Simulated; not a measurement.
# TiCo2: tests of the settings, part 3 of 4

This session on TiCo2 sets out to test the mixing preconditioner.

DFT r2SCAN, scalar-relativistic, plane waves, PAW. The steps go on from the part before.

## 5. Mixing preconditioner set to ldos

input.yaml reads:

```yaml
crystal:
  lattice:
    - [0.0, 3.352, 3.352]
    - [3.352, 0.0, 3.352]
    - [3.352, 3.352, 0.0]
  atoms:
    - { symbol: Ti, position: [0.5, 0.5, 0.5], spin: -0.73 }
    - { symbol: Ti, position: [0.75, 0.75, 0.75], spin: -0.73 }
    - { symbol: Co, position: [0.125, 0.125, 0.125], spin: 1.71 }
    - { symbol: Co, position: [0.625, 0.125, 0.125], spin: 1.71 }
    - { symbol: Co, position: [0.125, 0.125, 0.625], spin: 1.71 }
    - { symbol: Co, position: [0.125, 0.625, 0.125], spin: 1.71 }
basis:
  ecutwfc: 500
kpoints:
  mp_grid: { grid: [10, 10, 10] }
hamiltonian:
  xc: r2scan
scf:
  occupations: { method: gaussian, width: 0.1 }
  mixing: { preconditioner: ldos }
  max_iter: 120
  lower_state_search: "off"
  initial_density: { chi_scale: 0, normalization: atom }
output:
  forces: true
  stress: true
  eigenvalues: true
  populations: true
magnetization:
  spin_polarized: true
```

Launch:

```bash
$ dft run input.yaml --threads 1 --pin off --max-ram 2560MiB --backend cpu --events-out ev --progress --plain --runs-dir out
```

The program printed:

```text
Warning: RAYON_NUM_THREADS=1 ignored (pool sized by the plan → 1); use --threads N
Engine: dft, x86_64-unknown-linux-gnu
Pseudopotentials: kind: paw
Pseudopotential: Ti, paw, valence charge 12, recommended cutoff 500 eV (meta_gga), Ti.paw
Pseudopotential: Co, paw, valence charge 17, recommended cutoff 500 eV (meta_gga), Co.paw
Functional definition: r2SCAN
  parameter k0 = 0.174
  parameter k1 = 0.065
  parameter a1 = 4.9479
  exchange = r2scan_x(k0 = k0, k1 = k1, a1 = a1)
  correlation = r2scan_c
Crystal: 6 atoms, lattice volume = 75.326 Å³
Basis set: ecut = 500 eV, 1917 PW (Γ), exchange–correlation on 144×144×144 points (64 copies of the dense FFT grid, shifted against one another)
Bands: 61, of which v1, the nominal top of the filled ones, is band 46 counted from 1 (45 counted from 0)
Symmetry: 48 space group operations
Space group: Fd-3m (ITA 227), of the structure as read, at distance tolerance 4.2e-5 Å
Magnetic group: BNS 227.128 (UNI 1630), of the structure as read, at distance tolerance 4.2e-5 Å
k-points: 47 of 1000
Non-local potential: Ti, projectors of the file, l = 0: 3, l = 1: 2, l = 2: 3, l = 3: 1
Non-local potential: Co, projectors of the file, l = 0: 3, l = 1: 2, l = 2: 3, l = 3: 1
PAW form: soft (Blöchl's): semilocal exchange-correlation on the pseudo side does not see the compensation charge
PAW frozen core: Ti, regenerated for the run's functional (the file was generated under x = pbe(κ = 0.804, μ = 0.2195149727645171), c = pbe(β = 0.06672455060314922))
PAW frozen core: Co, regenerated for the run's functional (the file was generated under x = pbe(κ = 0.804, μ = 0.2195149727645171), c = pbe(β = 0.06672455060314922))
PAW one-centre angular grid: Ti, 590 points (default); XC on 160 Gauss nodes
PAW one-centre angular grid: Co, 590 points (default); XC on 160 Gauss nodes
Initial density: superposition of atomic densities (neutral atoms: chi_scale 0, normalization atom)
Starting moments: Σ|m| = 8.3 μB on 6 of 6 sites
Initial wavefunctions: pseudopotential atomic-orbital guess
Functional: x = r2scan, c = r2scan; τ floored in thin density (d = 2e-4 eV/Å³)
spin=Collinear: LDOS preconditioning applied to the charge; magnetization (m = ρ↑ − ρ↓) channel mixes plain (no charge-response kernel on spin).
SCF iter   1: F=-25504.224457 eV  HF=-25539.401296 eV  |F-HF|=3.52e1  |Δ(HF+E_count)|=         —  Δρ=1.46e-1 (↑4.22e-2 ↓1.46e-1)  dr2=3.96e1  dr2_τ=4.32e-1  dr2_m=2.65e0  M=2.881 μB ∫|m|=4.669 μB  β_m=0.30  ethr=3.10e-3  ⟨swp⟩=4.8  Hψ=17207  notcnv=0  defer=37
SCF iter   2: F=-25527.114465 eV  HF=-25536.244069 eV  |F-HF|=9.13e0  |Δ(HF+E_count)|=    3.16e0  Δρ=6.66e-2 (↑2.69e-2 ↓6.66e-2)  dr2=1.09e1  dr2_τ=1.06e-1  dr2_m=4.10e-1  M=3.381 μB ∫|m|=5.515 μB  β_m=0.30  ethr=3.10e-3  ⟨swp⟩=2.6  Hψ=10086  notcnv=0  defer=711  κ⁻¹=1.0e0(r=1)
SCF iter   3: F=-25532.010565 eV  HF=-25536.002275 eV  |F-HF|=3.99e0  |Δ(HF+E_count)|=   2.42e-1  Δρ=6.03e-2 (↑2.32e-2 ↓6.03e-2)  dr2=4.80e0  dr2_τ=9.15e-2  dr2_m=4.40e-1  M=4.055 μB ∫|m|=7.305 μB  β_m=1.00  ethr=3.10e-3  ⟨swp⟩=3.5  Hψ=10720  notcnv=0  defer=703  κ⁻¹=6.1e-4(r=2)
SCF iter   4: F=-25535.868570 eV  HF=-25536.026215 eV  |F-HF|=1.58e-1  |Δ(HF+E_count)|=   2.39e-2  Δρ=1.84e-2 (↑1.28e-2 ↓1.84e-2)  dr2=5.01e-1  dr2_τ=1.86e-2  dr2_m=1.28e-2  M=3.789 μB ∫|m|=7.613 μB  β_m=1.00  ethr=3.10e-3  ⟨swp⟩=2.6  Hψ=7997  notcnv=0  defer=480  κ⁻¹=1.5e-4(r=3)
SCF iter   5: F=-25535.150287 eV  HF=-25536.227823 eV  |F-HF|=1.08e0  |Δ(HF+E_count)|=   2.02e-1  Δρ=2.60e-2 (↑9.69e-3 ↓2.60e-2)  dr2=1.34e0  dr2_τ=7.44e-3  dr2_m=7.00e-2  M=3.813 μB ∫|m|=8.159 μB  β_m=1.00  ethr=5.44e-4  ⟨swp⟩=2.3  Hψ=8878  notcnv=0  defer=462  κ⁻¹=1.2e-4(r=4)
SCF iter   6: F=-25536.036849 eV  HF=-25536.181004 eV  |F-HF|=1.44e-1  |Δ(HF+E_count)|=   4.68e-2  Δρ=1.67e-2 (↑3.06e-3 ↓1.67e-2)  dr2=2.77e-1  dr2_τ=7.77e-3  dr2_m=3.77e-2  M=3.634 μB ∫|m|=7.834 μB  β_m=0.30  ethr=5.44e-4  ⟨swp⟩=2.3  Hψ=8539  notcnv=0  defer=509  κ⁻¹=2.2e-5(r=5)
SCF iter   7: F=-25536.142304 eV  HF=-25536.234327 eV  |F-HF|=9.20e-2  |Δ(HF+E_count)|=   5.33e-2  Δρ=1.01e-2 (↑3.33e-3 ↓1.01e-2)  dr2=1.67e-1  dr2_τ=2.43e-3  dr2_m=9.02e-3  M=3.684 μB ∫|m|=7.896 μB  β_m=1.00  ethr=3.01e-4  ⟨swp⟩=1.5  Hψ=6427  notcnv=0  defer=506  κ⁻¹=7.6e-6(r=6)
SCF iter   8: F=-25536.221132 eV  HF=-25536.274322 eV  |F-HF|=5.32e-2  |Δ(HF+E_count)|=   4.00e-2  Δρ=5.45e-3 (↑5.45e-3 ↓3.87e-3)  dr2=8.78e-2  dr2_τ=3.99e-4  dr2_m=3.71e-3  M=3.723 μB ∫|m|=7.966 μB  β_m=0.30  ethr=1.82e-4  ⟨swp⟩=1.5  Hψ=5887  notcnv=0  defer=506  κ⁻¹=3.9e-7(r=7)
SCF iter   9: F=-25536.289755 eV  HF=-25536.283821 eV  |F-HF|=5.93e-3  |Δ(HF+E_count)|=   9.50e-3  Δρ=4.89e-3 (↑4.89e-3 ↓4.37e-3)  dr2=1.51e-2  dr2_τ=2.88e-4  dr2_m=1.21e-2  M=3.782 μB ∫|m|=8.070 μB  β_m=1.00  ethr=9.54e-5  ⟨swp⟩=1.2  Hψ=5889  notcnv=0  defer=498  κ⁻¹=3.3e-8(r=8)
SCF iter  10: F=-25536.242518 eV  HF=-25536.291830 eV  |F-HF|=4.93e-2  |Δ(HF+E_count)|=   8.01e-3  Δρ=9.86e-3 (↑2.29e-3 ↓9.86e-3)  dr2=8.36e-2  dr2_τ=7.26e-4  dr2_m=1.66e-2  M=3.878 μB ∫|m|=8.287 μB  β_m=1.00  ethr=1.65e-5  ⟨swp⟩=2.0  Hψ=8016  notcnv=0  defer=498  κ⁻¹=3.7e-8(r=8)
SCF iter  11: F=-25536.301098 eV  HF=-25536.296291 eV  |F-HF|=4.81e-3  |Δ(HF+E_count)|=   4.46e-3  Δρ=3.86e-3 (↑1.50e-3 ↓3.86e-3)  dr2=2.10e-2  dr2_τ=4.13e-4  dr2_m=1.43e-3  M=3.907 μB ∫|m|=8.333 μB  β_m=1.00  ethr=1.65e-5  ⟨swp⟩=2.0  Hψ=7329  notcnv=0  defer=492  κ⁻¹=1.6e-7(r=8)
SCF iter  12: F=-25536.303040 eV  HF=-25536.306852 eV  |F-HF|=3.81e-3  |Δ(HF+E_count)|=   1.06e-2  Δρ=4.33e-3 (↑1.58e-3 ↓4.33e-3)  dr2=2.48e-2  dr2_τ=1.92e-4  dr2_m=1.67e-3  M=3.944 μB ∫|m|=8.388 μB  β_m=1.00  ethr=1.65e-5  ⟨swp⟩=1.4  Hψ=5771  notcnv=0  defer=492  κ⁻¹=2.9e-7(r=8)
SCF iter  13: F=-25536.283674 eV  HF=-25536.314655 eV  |F-HF|=3.10e-2  |Δ(HF+E_count)|=   7.80e-3  Δρ=5.79e-3 (↑2.63e-3 ↓5.79e-3)  dr2=5.29e-2  dr2_τ=3.17e-4  dr2_m=2.13e-3  M=3.986 μB ∫|m|=8.455 μB  β_m=1.00  ethr=1.65e-5  ⟨swp⟩=1.3  Hψ=5852  notcnv=0  defer=492  κ⁻¹=2.0e-8(r=8)
SCF iter  14: F=-25536.316523 eV  HF=-25536.320005 eV  |F-HF|=3.48e-3  |Δ(HF+E_count)|=   5.35e-3  Δρ=2.92e-3 (↑1.87e-3 ↓2.92e-3)  dr2=1.71e-2  dr2_τ=2.54e-4  dr2_m=4.00e-4  M=4.005 μB ∫|m|=8.464 μB  β_m=0.30  ethr=1.65e-5  ⟨swp⟩=1.4  Hψ=6002  notcnv=0  defer=492  κ⁻¹=2.0e-7(r=8)
SCF iter  15: F=-25536.322829 eV  HF=-25536.326026 eV  |F-HF|=3.20e-3  |Δ(HF+E_count)|=   6.02e-3  Δρ=3.02e-3 (↑1.31e-3 ↓3.02e-3)  dr2=1.26e-2  dr2_τ=1.29e-4  dr2_m=9.72e-4  M=4.024 μB ∫|m|=8.478 μB  β_m=0.30  ethr=1.65e-5  ⟨swp⟩=1.0  Hψ=5717  notcnv=0  defer=491  κ⁻¹=7.0e-8(r=8)
SCF iter  16: F=-25536.328568 eV  HF=-25536.330106 eV  |F-HF|=1.54e-3  |Δ(HF+E_count)|=   4.08e-3  Δρ=2.86e-3 (↑1.03e-3 ↓2.86e-3)  dr2=8.25e-3  dr2_τ=1.13e-4  dr2_m=1.28e-3  M=4.040 μB ∫|m|=8.487 μB  β_m=0.30  ethr=1.37e-5  ⟨swp⟩=1.0  Hψ=5690  notcnv=0  defer=485  κ⁻¹=1.0e-7(r=8)
SCF iter  17: F=-25536.326416 eV  HF=-25536.333033 eV  |F-HF|=6.62e-3  |Δ(HF+E_count)|=   2.93e-3  Δρ=3.52e-3 (↑1.14e-3 ↓3.52e-3)  dr2=1.29e-2  dr2_τ=1.29e-4  dr2_m=1.70e-3  M=4.059 μB ∫|m|=8.506 μB  β_m=0.30  ethr=8.97e-6  ⟨swp⟩=1.1  Hψ=5712  notcnv=0  defer=480  κ⁻¹=1.5e-7(r=8)
SCF iter  18: F=-25536.339107 eV  HF=-25536.335754 eV  |F-HF|=3.35e-3  |Δ(HF+E_count)|=   2.72e-3  Δρ=1.30e-3 (↑1.18e-3 ↓1.30e-3)  dr2=7.02e-5  dr2_τ=1.01e-4  dr2_m=1.05e-3  M=4.057 μB ∫|m|=8.474 μB  β_m=1.20  ethr=8.97e-6  ⟨swp⟩=1.7  Hψ=6344  notcnv=0  defer=480
Mixer restart at iter 18: flushing history
spin-set hold released at iteration 18 (site moments' squared step at or under half its running peak, from the soft ceiling on): the magnetisation degrees of freedom join the quasi-Newton model from the next iteration; the mixer history was flushed
SCF iter  19: F=-25536.341424 eV  HF=-25536.337755 eV  |F-HF|=3.67e-3  |Δ(HF+E_count)|=   2.00e-3  Δρ=6.93e-4 (↑2.67e-4 ↓6.93e-4)  dr2=7.75e-5  dr2_τ=6.87e-6  dr2_m=8.68e-5  M=4.077 μB ∫|m|=8.469 μB  β_m=1.20  ethr=7.63e-8  ⟨swp⟩=2.1  Hψ=10256  notcnv=0  defer=497  κ⁻¹=1.0e0(r=1)
SCF iter  20: F=-25536.343093 eV  HF=-25536.340108 eV  |F-HF|=2.99e-3  |Δ(HF+E_count)|=   2.35e-3  Δρ=7.10e-4 (↑3.29e-4 ↓7.10e-4)  dr2=1.05e-4  dr2_τ=3.80e-6  dr2_m=4.52e-5  M=4.094 μB ∫|m|=8.463 μB  β_m=1.20  ethr=7.63e-8  ⟨swp⟩=2.1  Hψ=9723  notcnv=0  defer=497  κ⁻¹=2.1e-2(r=2)
SCF iter  21: F=-25536.343280 eV  HF=-25536.340394 eV  |F-HF|=2.89e-3  |Δ(HF+E_count)|=   2.86e-4  Δρ=7.08e-4 (↑3.34e-4 ↓7.08e-4)  dr2=1.06e-4  dr2_τ=3.80e-6  dr2_m=4.20e-5  M=4.096 μB ∫|m|=8.462 μB  β_m=1.20  ethr=7.63e-8  ⟨swp⟩=1.3  Hψ=5516  notcnv=0  defer=497  κ⁻¹=6.7e-5(r=3)
SCF iter  22: F=-25536.343586 eV  HF=-25536.340875 eV  |F-HF|=2.71e-3  |Δ(HF+E_count)|=   4.81e-4  Δρ=7.03e-4 (↑3.35e-4 ↓7.03e-4)  dr2=1.07e-4  dr2_τ=3.75e-6  dr2_m=3.97e-5  M=4.099 μB ∫|m|=8.460 μB  β_m=1.20  ethr=7.63e-8  ⟨swp⟩=1.9  Hψ=6080  notcnv=0  defer=497  κ⁻¹=1.6e-5(r=4)
SCF iter  23: F=-25536.343633 eV  HF=-25536.340946 eV  |F-HF|=2.69e-3  |Δ(HF+E_count)|=   7.08e-5  Δρ=7.01e-4 (↑3.35e-4 ↓7.01e-4)  dr2=1.06e-4  dr2_τ=3.73e-6  dr2_m=3.91e-5  M=4.099 μB ∫|m|=8.459 μB  β_m=1.20  ethr=7.63e-8  ⟨swp⟩=1.0  Hψ=5205  notcnv=0  defer=497  κ⁻¹=1.1e-6(r=5)
SCF iter  24: F=-25536.344555 eV  HF=-25536.341878 eV  |F-HF|=2.68e-3  |Δ(HF+E_count)|=   9.32e-4  Δρ=4.79e-4 (↑3.22e-4 ↓4.79e-4)  dr2=4.88e-5  dr2_τ=3.25e-6  dr2_m=5.32e-5  M=4.101 μB ∫|m|=8.428 μB  β_m=1.20  ethr=7.63e-8  ⟨swp⟩=2.1  Hψ=9586  notcnv=0  defer=497  κ⁻¹=1.1e-6(r=6)
SCF iter  25: F=-25536.346433 eV  HF=-25536.344788 eV  |F-HF|=1.65e-3  |Δ(HF+E_count)|=   2.91e-3  Δρ=2.76e-4 (↑2.33e-4 ↓2.76e-4)  dr2=2.12e-5  dr2_τ=1.64e-6  dr2_m=2.39e-5  M=4.116 μB ∫|m|=8.394 μB  β_m=1.20  ethr=5.30e-8  ⟨swp⟩=2.8  Hψ=10487  notcnv=0  defer=497  κ⁻¹=6.5e-7(r=7)
SCF iter  26: F=-25536.347717 eV  HF=-25536.347106 eV  |F-HF|=6.11e-4  |Δ(HF+E_count)|=   2.32e-3  Δρ=1.38e-4 (↑1.07e-4 ↓1.38e-4)  dr2=4.27e-6  dr2_τ=3.04e-7  dr2_m=7.22e-6  M=4.128 μB ∫|m|=8.363 μB  β_m=1.20  ethr=2.31e-8  ⟨swp⟩=2.9  Hψ=11436  notcnv=0  defer=497  κ⁻¹=5.5e-7(r=8)
SCF iter  27: F=-25536.348213 eV  HF=-25536.348198 eV  |F-HF|=1.49e-5  |Δ(HF+E_count)|=   1.09e-3  Δρ=2.32e-4 (↑1.20e-4 ↓2.32e-4)  dr2=6.50e-6  dr2_τ=5.12e-7  dr2_m=1.81e-5  M=4.143 μB ∫|m|=8.337 μB  β_m=1.20  ethr=4.64e-9  ⟨swp⟩=3.5  Hψ=12903  notcnv=0  defer=497  κ⁻¹=4.1e-6(r=8)
SCF iter  28: F=-25536.348160 eV  HF=-25536.348109 eV  |F-HF|=5.12e-5  |Δ(HF+E_count)|=   8.97e-5  Δρ=1.31e-4 (↑6.87e-5 ↓1.31e-4)  dr2=1.62e-6  dr2_τ=1.81e-7  dr2_m=5.75e-6  M=4.135 μB ∫|m|=8.357 μB  β_m=1.20  ethr=4.64e-9  ⟨swp⟩=3.1  Hψ=11755  notcnv=0  defer=497  κ⁻¹=2.4e-6(r=8)
SCF iter  29: F=-25536.348232 eV  HF=-25536.348228 eV  |F-HF|=4.10e-6  |Δ(HF+E_count)|=   1.19e-4  Δρ=2.39e-5 (↑1.51e-5 ↓2.39e-5)  dr2=2.12e-7  dr2_τ=3.65e-9  dr2_m=1.74e-7  M=4.139 μB ∫|m|=8.346 μB  β_m=1.20  ethr=1.76e-9  ⟨swp⟩=3.1  Hψ=11748  notcnv=0  defer=489  κ⁻¹=2.2e-6(r=8)
SCF iter  30: F=-25536.348232 eV  HF=-25536.348232 eV  |F-HF|=4.78e-7  |Δ(HF+E_count)|=   4.16e-6  Δρ=7.29e-6 (↑4.48e-6 ↓7.29e-6)  dr2=8.82e-9  dr2_τ=1.43e-9  dr2_m=1.63e-8  M=4.138 μB ∫|m|=8.345 μB  β_m=1.20  ethr=1.09e-10  ⟨swp⟩=9.5  Hψ=26937  notcnv=0  κ⁻¹=2.6e-6(r=8)
SCF iter  31: F=-25536.348233 eV  HF=-25536.348233 eV  |F-HF|=7.66e-8  |Δ(HF+E_count)|=   8.71e-7  Δρ=3.03e-6 (↑2.38e-6 ↓3.03e-6)  dr2=2.71e-9  dr2_τ=7.95e-11  dr2_m=3.33e-9  M=4.138 μB ∫|m|=8.344 μB  ethr=9.58e-12  ⟨swp⟩=5.1  Hψ=19854  notcnv=0
SCF 1 converged in 31 iterations: F = -25536.348233 eV  dr2 = 2.71e-9
this state was not tested for a lower state beside it, because the mixer in use, unlike msr1, does not test its closes by its own steps (another_mixer; see scf.mixing.algorithm and scf.lower_state_search)
SCF converged after 31 iterations
Magnetization: 4.1378 μB (48.0689 up, 43.9311 down)
Absolute magnetization: 8.3459 μB (∫|ρ↑−ρ↓|, with the PAW one-centre terms)
Spin contamination: 1.2117 ħ² per cell (⟨S²⟩ above its minimum at these occupations)
Per-site moments (μB) at R_I (Å): [(-0.6650861207346337, 1.1464742744061027), (-0.6650861207346341, 1.1464742744061027), (1.554330286955839, 0.9777165463466391), (1.5543302869558393, 0.9777165463466391), (1.5543302869558395, 0.9777165463466391), (1.5543302869558389, 0.9777165463466391)]
Free energy (F): -25536.348233 eV
Harris-Foulkes:  -25536.348233 eV  (|F-HF|=7.66e-8)
Internal energy: -25536.327734 eV  (E = F + TS)
E sigma→0 (E₀):  -25536.337983 eV
Entropy (-TS):   -0.020498 eV (-3.416 meV/atom)
Fermi energy:    17.249740 eV
--- Per-component energies (eV) ---
  E_band       = -1452.065755
  E_kinetic    = 2367.432814
  E_local      = -14358.463059  (includes V_loc(G=0)·N_el)
  E_nonlocal   = 1827.348144
  E_hartree    = 6103.011474
  E_xc         = -820.306651
  E_vxc        = -1191.423111  (∫ρ·V_xc dr)
  E_paw        = -8202.774972  (= ΣΔE_a)
  E_vpaw       = -2380.724561  (= ΣTr[D̂ρ^β])
  E_aug_tail   = 0.000334  (compensation charges beyond the density's cutoff)
  E_vtau       = 77.745412  (kinetic-family band-sum trace: ∫τ·v_τ [+ j·A + Jᵃ·Aᵃ] dr)
  E_ewald      = -12450.888079
  E_core_change = -1.687739  (= ΣΔE_core)
  E_smearing   = -0.020498  (= −TS)
  E_closure    = 0.000000  (closes the sum)
  Σ components = -25536.348233   (vs F -25536.348233, Δ=0.00e0)
--- Forces (eV/Å), atoms counted from 1 ---
  atom   1  Ti     0.00000000    -0.00000000    -0.00000000
  atom   2  Ti     0.00000000     0.00000000     0.00000000
  atom   3  Co     0.00000000    -0.00000000    -0.00000000
  atom   4  Co     0.00000000    -0.00000000    -0.00000000
  atom   5  Co     0.00000000    -0.00000000    -0.00000000
  atom   6  Co     0.00000000    -0.00000000    -0.00000000
  max |Σ_I F_I| component: 8.67e-19 eV/Å
--- Stress (GPa, compression-positive) ---
       -1.322884      -0.000000      -0.000000
       -0.000000      -1.322884      -0.000000
       -0.000000       0.000000      -1.322884
  P = ⅓ Tr σ = -1.3229 GPa (-13.229 kbar)
--- Band table (eV; the first three rows and the last of 94) ---
  k-point 0 ↑: bands = ["-83.0244", "-82.9606", "-82.9606", "-82.9606", "-45.0331", "-44.8952", "-44.8952", "-44.8952", "-44.8534", "-44.8534", "-44.7034", "-44.7034", "-44.7034", "-44.5933", "-44.5933", "-44.5933", "-42.0171", "-41.9356", "-17.2485", "-17.2485", "-17.2485", "-17.0673", "-17.0673", "-17.0673", "8.5293", "11.4422", "12.0533", "12.0533", "12.0533", "12.8618", "12.8618", "12.8618", "13.1377", "13.1377", "14.7820", "14.7820", "14.8039", "14.8039", "14.8039", "15.1533", "15.1533", "15.1533", "15.9358", "15.9358", "16.4444", "16.4444", "16.4444", "16.5344", "16.5344", "16.5344", "18.1396", "18.1396", "18.1396", "18.2532", "19.9087", "19.9087", "22.9872", "22.9872", "22.9872", "25.0213", "25.0213"]
  k-point 1 ↑: bands = ["-83.0232", "-82.9618", "-82.9606", "-82.9606", "-45.0263", "-44.8932", "-44.8922", "-44.8922", "-44.8519", "-44.8519", "-44.7068", "-44.7068", "-44.7034", "-44.6026", "-44.5946", "-44.5946", "-42.0154", "-41.9371", "-17.2505", "-17.2505", "-17.2480", "-17.0684", "-17.0653", "-17.0653", "8.6445", "11.4911", "12.0626", "12.0874", "12.0874", "12.8318", "12.8900", "12.8900", "13.1608", "13.1608", "14.6893", "14.6893", "14.7847", "14.7847", "14.8000", "15.0384", "15.0895", "15.0895", "15.8727", "15.8727", "16.3278", "16.3278", "16.4038", "16.4443", "16.8724", "16.8724", "17.4618", "18.1062", "18.1062", "18.8929", "19.8906", "19.8906", "22.3693", "22.8836", "22.8836", "25.0903", "25.0903"]
  k-point 2 ↑: bands = ["-83.0200", "-82.9651", "-82.9606", "-82.9606", "-45.0081", "-44.8860", "-44.8852", "-44.8852", "-44.8458", "-44.8458", "-44.7169", "-44.7169", "-44.7034", "-44.6290", "-44.5978", "-44.5978", "-42.0108", "-41.9413", "-17.2556", "-17.2556", "-17.2474", "-17.0707", "-17.0601", "-17.0601", "8.9805", "11.6145", "12.0966", "12.1837", "12.1837", "12.7501", "12.9635", "12.9635", "13.2405", "13.2405", "14.4356", "14.4356", "14.7251", "14.7444", "14.7444", "14.7897", "14.9515", "14.9515", "15.6001", "15.6001", "15.8070", "16.4440", "16.6293", "16.6293", "17.0758", "17.2082", "17.2082", "18.0218", "18.0218", "19.4680", "19.8551", "19.8551", "21.3766", "22.5474", "22.5474", "24.8222", "24.8222"]
  k-point 46 ↓: bands = ["-80.5234", "-80.5234", "-80.4883", "-80.4883", "-42.7387", "-42.7387", "-42.4878", "-42.4878", "-42.3938", "-42.3938", "-42.3426", "-42.3426", "-42.3381", "-42.3381", "-42.2754", "-42.2754", "-42.2047", "-42.2047", "-18.0608", "-18.0608", "-17.9230", "-17.9230", "-17.7845", "-17.7845", "11.5441", "11.5441", "12.7269", "12.7269", "14.0587", "14.0587", "14.2559", "14.2559", "14.8180", "14.8180", "15.0834", "15.0834", "15.2470", "15.2470", "15.6265", "15.6265", "15.8245", "15.8245", "16.7031", "16.7031", "17.7810", "17.7810", "17.8458", "17.8458", "18.1075", "18.1075", "18.5080", "18.5080", "19.2374", "19.2374", "19.3097", "19.3097", "19.5462", "19.5462", "22.9902", "22.9902", "26.2649"]
--- Löwdin populations: 6 sites ---
  site symbol       q [e]    m [muB]
     0     Ti     11.8268    -0.8272
     1     Ti     11.8268    -0.8272
     2     Co     16.7684     1.5362
     3     Co     16.7684     1.5362
     4     Co     16.7684     1.5362
     5     Co     16.7684     1.5362
  spilling = 0.013833 (of n_electrons = 92.000000)
```

Wall time 2.1 min (1 thread of Intel Xeon at 2.70GHz, shared host); peak memory 0.84 GiB.

This run gives -4256.0563 eV/atom at zero smearing, pressure -1.32 GPa and no gap on the mesh. Site moments in spheres: Ti -0.67 (×2), Co +1.55 (×4) μB; cell moment 4.14 μB. The log warns that the state wasn't tested for a lower one.

(Part 3 of 4 ends here.)
